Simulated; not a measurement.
# Al2Ru: altered inputs and their outcomes

The task, for Al2Ru: alter the input in ways that users do by mistake, and trace each outcome to its cause.

Method: DFT PBE, scalar-relativistic, plane waves, PAW for the base; runs at other levels say so in their headings and inputs.

2 further runs of the same task are left out: 1 that didn't finish, 1 set aside as unsound or not needed.

### 1 Starting point

The structure is tetragonal, space group I4/mmm (No. 139). Conventional cell: a = 3.121 Å, b = 3.121 Å, c = 8.444 Å, α = 90.00°, β = 90.00°, γ = 90.00°. Al (site symmetry 4mm) is surrounded by 5 Ru at 2.58 to 2.88 Å and 5 Al at 2.69 Å. Ru (site symmetry 4/mmm) has 10 Al at 2.58 to 2.88 Å as nearest neighbours.

Structure file:

```
Al Ru
1.0
    -1.56042    1.56042    4.22181
     1.56042   -1.56042    4.22181
     1.56042    1.56042   -4.22181
Al Ru
2 1
Direct
  0.65920 0.65920 0.00000
  0.34080 0.34080 0.00000
  0.00000 0.00000 0.00000
```

The structure comes from the Materials Project (structure only); it is used as listed.

### 2 The base input

The input, input.yaml:

```yaml
crystal:
  lattice:
    - [-1.56042162, 1.56042162, 4.22180559]
    - [1.56042162, -1.56042162, 4.22180559]
    - [1.56042162, 1.56042162, -4.22180559]
  atoms:
    - { symbol: Al, position: [0.65920219, 0.65920219, 0.0] }
    - { symbol: Al, position: [0.34079781, 0.34079781, 0.0] }
    - { symbol: Ru, position: [0.0, 0.0, 0.0] }
basis:
  ecutwfc: 420
kpoints:
  mp_grid: { grid: [18, 18, 18] }
hamiltonian:
  xc: pbe
scf:
  occupations: { method: gaussian, width: 0.1 }
output:
  forces: true
  stress: true
  eigenvalues: true
  populations: true
  write_density: true
  write_potential: true
  elf: true
  volumetric_format: npy
```

Its results, from an earlier run: -2318.5559 eV/atom at zero smearing, pressure 3.99 GPa, largest force 0.052 eV/Å, no gap on the mesh, in 6 SCF cycles and 20 s.

Besides its fault, a trial may differ from the base in small things (no populations, a cap on cycles, a coarser mesh, a wider smearing) that keep it short.

### 3 Trial 1

Changes to input.yaml since step 2:

```diff
@@ -10,3 +10,3 @@
 basis:
-  ecutwfc: 420
+  ecutwfc: 30
 kpoints:
@@ -17,2 +17,3 @@
   occupations: { method: gaussian, width: 0.1 }
+  max_iter: 53
 output:
@@ -21,6 +22 @@
   eigenvalues: true
-  populations: true
-  write_density: true
-  write_potential: true
-  elf: true
-  volumetric_format: npy
```

Command:

```bash
dft run input.yaml --threads 1 --pin off --max-ram 2560MiB --backend cpu --events-out ev --progress --plain --runs-dir out
```

Output:

```text
Error: inconsistent input (basis.ecutwfc, kpoints, scf.occupations.method): the automatic band count, capped at the 11 plane waves of the smallest per-k basis (k-point 0, counted from 0 among those solved), leaves no empty band above the 11 bands per channel that the deck's 22 electrons occupy, and the occupations search for the Fermi level (a smearing at a finite width, or tetrahedra): a level found among occupied bands alone can fill a metal as an insulator; raise basis.ecutwfc until the smallest per-k basis, which caps the automatic band count, holds at least 12 plane waves (see scf.n_extra_bands in the input reference)
```

Run time: 0.13 s. Hardware: 1 thread of Intel Xeon at 2.70GHz, shared host; peak memory 0.081 GiB.

**Diagnosis.** The program refused the input before any cycle. The fault is a cutoff meant in rydberg typed as eV. A bare number is read in eV; 1 Ry is 13.606 eV. The cure is a cutoff in eV, here the recommended one.

### 4 Trial 2

Changes to input.yaml since step 2:

```diff
@@ -17,2 +17,3 @@
   occupations: { method: gaussian, width: 0.1 }
+  n_extra_bands: 0
 output:
@@ -21,6 +22 @@
   eigenvalues: true
-  populations: true
-  write_density: true
-  write_potential: true
-  elf: true
-  volumetric_format: npy
```

Command:

```bash
dft run input.yaml --threads 1 --pin off --max-ram 2560MiB --backend cpu --events-out ev --progress --plain --runs-dir out
```

Output:

```text
Error: inconsistent input (scf.n_extra_bands, scf.occupations.method): n_bands = 11 leaves no empty band above the 11 bands per channel that the deck's 22 electrons occupy, and the occupations search for the Fermi level (a smearing at a finite width, or tetrahedra): a level found among occupied bands alone can fill a metal as an insulator; raise scf.n_extra_bands until at least 12 bands are solved (omitted, it auto-derives to 15) (see scf.n_extra_bands in the input reference)
```

It took 0.11 s on 1 thread of Intel Xeon at 2.70GHz, shared host; peak memory 0.082 GiB.

Cause: The program refused the input before any cycle. The fault is no empty bands beside a smearing. A smearing spreads electrons over states above the Fermi level, and these must be among the bands solved. Remedy: more bands, as the default count gives.

### 5 Trial 3: the input is changed

Changes to input.yaml since step 2:

```diff
@@ -15,2 +15,3 @@
   xc: pbe
+  hubbard: { sites: [{ species: Al, l: f, u_eff: 4.0 }] }
 scf:
@@ -21,6 +22 @@
   eigenvalues: true
-  populations: true
-  write_density: true
-  write_potential: true
-  elf: true
-  volumetric_format: npy
```

Command:

```bash
dft run input.yaml --threads 1 --pin off --max-ram 2560MiB --backend cpu --events-out ev --progress --plain --runs-dir out
```

Output:

```text
Error: inconsistent input (hamiltonian.hubbard.sites[].l, hamiltonian.hubbard.sites[].shell): the file of Al doesn't list 4f, and it can't be added: PBE doesn't bind the shell 4f of the free atom, whose level lies at +1.02 eV. Type an atom or ion with it (hamiltonian.pseudopotentials.projection_atoms), take another file or name another shell
```

Run time: 0.15 s. Hardware: 1 thread of Intel Xeon at 2.70GHz, shared host; peak memory 0.084 GiB.

What went wrong: The input was turned down. The fault is a Hubbard U on a shell that the atom lacks. The term needs an orbital to project on. Remedy: the entry removed.

### 6 Outcome

```
quantity                                                value
 trial 1       a cutoff meant in rydberg typed as eV: refused
 trial 2            no empty bands beside a smearing: refused
 trial 3  a Hubbard U on a shell that the atom lacks: refused
```

Of the 3 altered inputs in this session: 3 refused.
